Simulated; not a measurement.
**Nb3Si: stress in a strained cell**

Aim: deform Nb3Si (equal xx and yy strain of +1 %) and compute stress, forces and field gradients with LAPW, PAW and all-electron datasets made for the crystal.

Program: an electronic-structure code. Level of theory: DFT LDA, scalar-relativistic. These are calculated values, not measurements.

### 1 Starting point

It takes space group Pm-3m (No. 221, cubic). The conventional cell has a = 4.220 Å, b = 4.220 Å, c = 4.220 Å, α = 90.00°, β = 90.00°, γ = 90.00°. Nb (site symmetry 4/mmm) is surrounded by 8 Nb at 2.98 Å and 4 Si at 2.98 Å. Si (site symmetry m-3m) has 12 Nb at 2.98 Å in its first shell of neighbours.

As a file:

```cif
data_structure
_symmetry_space_group_name_H-M 'Pm-3m'
_symmetry_Int_Tables_number 221
_cell_length_a 4.2200
_cell_length_b 4.2200
_cell_length_c 4.2200
_cell_angle_alpha 90.000
_cell_angle_beta 90.000
_cell_angle_gamma 90.000
_cell_volume 75.15
loop_
_atom_site_label
_atom_site_type_symbol
_atom_site_symmetry_multiplicity
_atom_site_Wyckoff_symbol
_atom_site_fract_x
_atom_site_fract_y
_atom_site_fract_z
_atom_site_occupancy
Nb1 Nb 3 c 0.00000 0.50000 0.50000 1
Si1 Si 1 a 0.00000 0.00000 0.00000 1
```

The file gives the conventional cell by its symmetry; the runs use the cell typed in the input.

Atoms are numbered in the order of the input: Nb1, Nb2, Nb3, Si4.

### 2 After the deformation

Space group Pm-3m before, P4/mmm after.

### 3 LAPW, all electrons

input.yaml

```yaml
crystal:
  lattice:
    - [4.2622, 0.0, 0.0]
    - [0.0, 4.2622, 0.0]
    - [0.0, 0.0, 4.22]
  atoms:
    - { symbol: Nb, position: [0.0, 0.5, 0.5] }
    - { symbol: Nb, position: [0.5, 0.0, 0.5] }
    - { symbol: Nb, position: [0.5, 0.5, 0.0] }
    - { symbol: Si, position: [0.0, 0.0, 0.0] }
kpoints:
  mp_grid: { grid: [8, 8, 8] }
  band_path:
    path:
      - [0.0, 0.0, 0.0]
      - [0.0, 0.5, 0.0]
      - [0.5, 0.5, 0.0]
      - [0.0, 0.0, 0.0]
      - [0.0, 0.0, 0.5]
      - [0.0, 0.5, 0.5]
      - [0.5, 0.5, 0.5]
      - [0.0, 0.0, 0.5]
      - [0.0, 0.5, 0.0]
    npoints: 5
scf:
  occupations: { method: fermi_dirac, width: 0.05 }
hamiltonian:
  xc: lda
  pseudopotentials: { kind: all_electron, lapw: { basis_error: 0.001 } }
output:
  forces: true
  stress: true
  eigenvalues: true
```

Started as:

```bash
$ dft run input.yaml --threads 1 --pin off --max-ram 4096MiB --backend cpu --events-out ev --progress --plain --runs-dir out
```

The program printed (excerpt; [...] marks lines left out):

```text
LAPW: plane waves up to 7.224 Å⁻¹, error target 1.0e-3 eV per atom; small_component_spin mean_spin; Si in spheres of 1.499 Å, 12 of its electrons in bands, Dirac shells []; Nb in spheres of 1.499 Å, 23 of its electrons in bands, Dirac shells []
[...]
Pseudopotentials: kind: all_electron
Pseudopotential: Nb, LAPW, valence charge 23, Koelling and Harmon's equation, gaussian nucleus
Pseudopotential: Si, LAPW, valence charge 12, Koelling and Harmon's equation, gaussian nucleus
Functional definition: SPW92
[...]
Crystal: 4 atoms, lattice volume = 76.662 Å³
Basis set: ecut = 198.83146578066987 eV, 461 PW (Γ), exchange–correlation at level 2
Bands: 49, of which v1, the nominal top of the filled ones, is band 41 counted from 1 (40 counted from 0)
Symmetry: 16 space group operations
Space group: P4/mmm (ITA 123), of the structure as read, at distance tolerance 4.2e-5 Å
k-points: 75 of 512
[...]
SCF iter   1: F=—  HF=-319375.704684 eV  |F-HF|=—  |Δ(HF+E_count)|=         —  Δρ=4.19e-2  dr2=1.59e0  ethr=1.96e-3  ⟨swp⟩=2.0  Hψ=23783  notcnv=0
[...]
the basis was enlarged: its passes take 964.7 KiB over the memory plan, 1 of 1 planned eigensolver slots
[...]
SCF iter  11: F=-319373.624757 eV  HF=-319373.624757 eV  |F-HF|=4.81e-8  |Δ(HF+E_count)|=   3.44e-8  Δρ=5.16e-6  dr2=3.60e-8  ethr=3.75e-10  ⟨swp⟩=2.9  Hψ=11337  notcnv=0
[...]
NSCF: frozen V_eff on 41 k-points
SCF converged after 11 iterations
Free energy (F): -319373.624757 eV
[...]
E sigma→0 (E₀):  -319373.602714 eV
Entropy (-TS):   -0.044085 eV (-11.021 meV/atom)
Fermi energy:    15.929958 eV
[...]
--- Forces (eV/Å), atoms counted from 1 ---
  atom   1  Nb     0.00000000     0.00000000     0.00000000
  atom   2  Nb    -0.00000000    -0.00000000    -0.00000000
  atom   3  Nb    -0.00000000    -0.00000000    -0.00000000
  atom   4  Si    -0.00000000     0.00000000     0.00000000
[...]
--- Stress (GPa, compression-positive) ---
      -24.469965      -0.000000      -0.000000
       -0.000000     -24.469965      -0.000000
       -0.000000      -0.000000     -25.232313
  P = ⅓ Tr σ = -24.7241 GPa (-247.241 kbar)
--- Band table (eV; the first three rows and the last of 75) ---
[...]
```

Run time: 36 s. Hardware: 1 thread of Intel Xeon 6975P-C (Granite Rapids), shared host; peak memory 0.72 GiB.

In short: pressure -24.72 GPa; no gap.

### 4 Frozen-core PAW

input.yaml

```yaml
crystal:
  lattice:
    - [4.2622, 0.0, 0.0]
    - [0.0, 4.2622, 0.0]
    - [0.0, 0.0, 4.22]
  atoms:
    - { symbol: Nb, position: [0.0, 0.5, 0.5] }
    - { symbol: Nb, position: [0.5, 0.0, 0.5] }
    - { symbol: Nb, position: [0.5, 0.5, 0.0] }
    - { symbol: Si, position: [0.0, 0.0, 0.0] }
kpoints:
  mp_grid: { grid: [8, 8, 8] }
scf:
  occupations: { method: fermi_dirac, width: 0.05 }
hamiltonian:
  xc: lda
  pseudopotentials: { kind: paw }
output:
  forces: true
  stress: true
  eigenvalues: true
  efg: { contact_densities: true }
```

Started as:

```bash
$ dft run input.yaml --threads 1 --pin off --max-ram 4096MiB --backend cpu --events-out ev --progress --plain --runs-dir out
```

The program printed (excerpt; [...] marks lines left out):

```text
Nb: output.efg is read without spin–orbit coupling, which moves field gradients at and beside such atoms by some per cent and up to a factor of two; PAW files take it under magnetization.noncollinear and magnetization.spin_orbit
[...]
Pseudopotentials: kind: paw
Pseudopotential: Nb, paw, valence charge 13, recommended cutoff 420 eV (normal)
Pseudopotential: Si, paw, valence charge 4, recommended cutoff 420 eV (normal)
[... 1 set-up line as earlier in the session ...]
[...]
Crystal: 4 atoms, lattice volume = 76.662 Å³
Basis set: ecut = 420 eV, 1495 PW (Γ)
Bands: 26, of which v1, the nominal top of the filled ones, is band 22 counted from 1 (21 counted from 0)
[... 2 set-up lines as earlier in the session ...]
k-points: 75 of 512
[...]
--- Stress (GPa, compression-positive) ---
      -24.464940      -0.000000      -0.000000
       -0.000000     -24.464940      -0.000000
       -0.000000      -0.000000     -25.225363
  P = ⅓ Tr σ = -24.7184 GPa (-247.184 kbar)
--- PAW observables at the nuclei: V_zz in 10²¹ V/m², potentials from the cell's mean, atoms counted from 1 ---
  atom   1  Nb V_zz =    -8.361605   η = 0.0547   by run symmetry: allowed
            electrostatic potential = -6140.783415 V   contact ρ = 538576.352085 e/Å³
  atom   2  Nb V_zz =    -8.361605   η = 0.0547   by run symmetry: allowed
            electrostatic potential = -6140.783415 V   contact ρ = 538576.352085 e/Å³
  atom   3  Nb V_zz =    -7.396232   η = 0.0000   by run symmetry: allowed
            electrostatic potential = -6140.807572 V   contact ρ = 538576.751979 e/Å³
  atom   4  Si V_zz =    -0.052577   η = 0.0000   by run symmetry: allowed
            electrostatic potential = -1366.634479 V   contact ρ = 12690.993682 e/Å³
--- Band table (eV; the first three rows and the last of 75) ---
[... band rows left out ...]
[...]
```

It took 4 s on 1 thread of Intel Xeon 6975P-C (Granite Rapids), shared host; peak memory 0.49 GiB.

Result: pressure -24.72 GPa; no gap; Vzz Nb1 -8.36 (η = 0.05), Nb3 -7.40 (η = 0.00), Si4 -0.05 (η = 0.00) (10²¹ V/m²).

### 5 All-electron PAW on datasets made for the crystal

input.yaml, as its differences from that of step 4:

```diff
@@ -16,3 +16,3 @@
   xc: lda
-  pseudopotentials: { kind: paw }
+  pseudopotentials: { kind: all_electron, datasets: crystal }
 output:
```

Started as:

```bash
$ dft run input.yaml --threads 1 --pin off --max-ram 4096MiB --backend cpu --events-out ev --progress --plain --runs-dir out
```

The program printed (excerpt; [...] marks lines left out):

```text
[...]
band count auto-derived: 35 (N_el = 43.0; filled up to band 22; 26 by the electrons, moments and atoms)
Nb: output.efg is read without spin–orbit coupling, which moves field gradients at and beside such atoms by some per cent and up to a factor of two; PAW files take it under magnetization.noncollinear and magnetization.spin_orbit
[...]
[... 1 set-up line as earlier in the session ...]
Pseudopotential: Nb, paw, valence charge 13, recommended cutoff 240 eV (normal), Koelling and Harmon's equation, gaussian nucleus
Pseudopotential: Si, paw, valence charge 4, recommended cutoff 240 eV (normal), Koelling and Harmon's equation, gaussian nucleus
[... 1 set-up line as earlier in the session ...]
[...]
Crystal: 4 atoms, lattice volume = 76.662 Å³
Basis set: ecut = 240 eV, 619 PW (Γ)
Bands: 35, of which v1, the nominal top of the filled ones, is band 22 counted from 1 (21 counted from 0)
[... 1 set-up line as earlier in the session ...]
[...]
--- Stress (GPa, compression-positive) ---
      -24.468406      -0.000000      -0.000000
       -0.000000     -24.468406      -0.000000
       -0.000000      -0.000000     -25.230782
  P = ⅓ Tr σ = -24.7225 GPa (-247.225 kbar)
--- PAW observables at the nuclei: V_zz in 10²¹ V/m², potentials from the cell's mean, atoms counted from 1 ---
  atom   1  Nb V_zz =    -8.592754   η = 0.0543   by run symmetry: allowed
            electrostatic potential = -6136.744815 V   contact ρ = 538625.415354 e/Å³
  atom   2  Nb V_zz =    -8.592754   η = 0.0543   by run symmetry: allowed
            electrostatic potential = -6136.744816 V   contact ρ = 538625.415363 e/Å³
  atom   3  Nb V_zz =    -7.604481   η = 0.0000   by run symmetry: allowed
            electrostatic potential = -6136.769237 V   contact ρ = 538625.813918 e/Å³
  atom   4  Si V_zz =    -0.051569   η = 0.0000   by run symmetry: allowed
            electrostatic potential = -1363.627144 V   contact ρ = 12699.789899 e/Å³
--- Band table (eV; the first three rows and the last of 75) ---
[...]
```

Wall time 16 s (1 thread of Intel Xeon 6975P-C (Granite Rapids), shared host); peak memory 0.73 GiB.

Read from it: pressure -24.72 GPa; no gap; Vzz Nb1 -8.59 (η = 0.05), Nb3 -7.60 (η = 0.00), Si4 -0.05 (η = 0.00) (10²¹ V/m²).

### 6 Side by side

Stress (GPa, compression positive):

| method | xx | yy | zz | yz | xz | xy |
| --- | --- | --- | --- | --- | --- | --- |
| LAPW | -24.47 | -24.47 | -25.23 | 0.00 | 0.00 | 0.00 |
| PAW | -24.46 | -24.46 | -25.23 | 0.00 | 0.00 | 0.00 |
| crystal datasets | -24.47 | -24.47 | -25.23 | 0.00 | 0.00 | 0.00 |

| method | pressure (GPa) | Vzz Nb1 (10²¹ V/m²) | Vzz Nb3 (10²¹ V/m²) | Vzz Si4 (10²¹ V/m²) | SCF cycles, by the record's count |
| --- | --- | --- | --- | --- | --- |
| LAPW | -24.72 | – | – | – | 11 |
| PAW | -24.72 | -8.36 | -7.40 | -0.05 | 6 |
| crystal datasets | -24.72 | -8.59 | -7.60 | -0.05 | 11 |

### 7 What came out

```
                                 quantity                                                 value
                                 pressure  LAPW -24.72, PAW -24.72, crystal datasets -24.72 GPa
largest shear or deviatoric stress (LAPW)                                              0.51 GPa
```

What this shows: The largest part of the stress beyond the pressure is 0.51 GPa in size, in the zz component; the atoms are carried along and not relaxed. No run of the undeformed cell stands beside it, so pressure and stress hold what the given cell had before the change, as far as its symmetry allows. PAW: stress within 0.01 GPa of LAPW. Crystal datasets: stress within 0.01 GPa of LAPW.
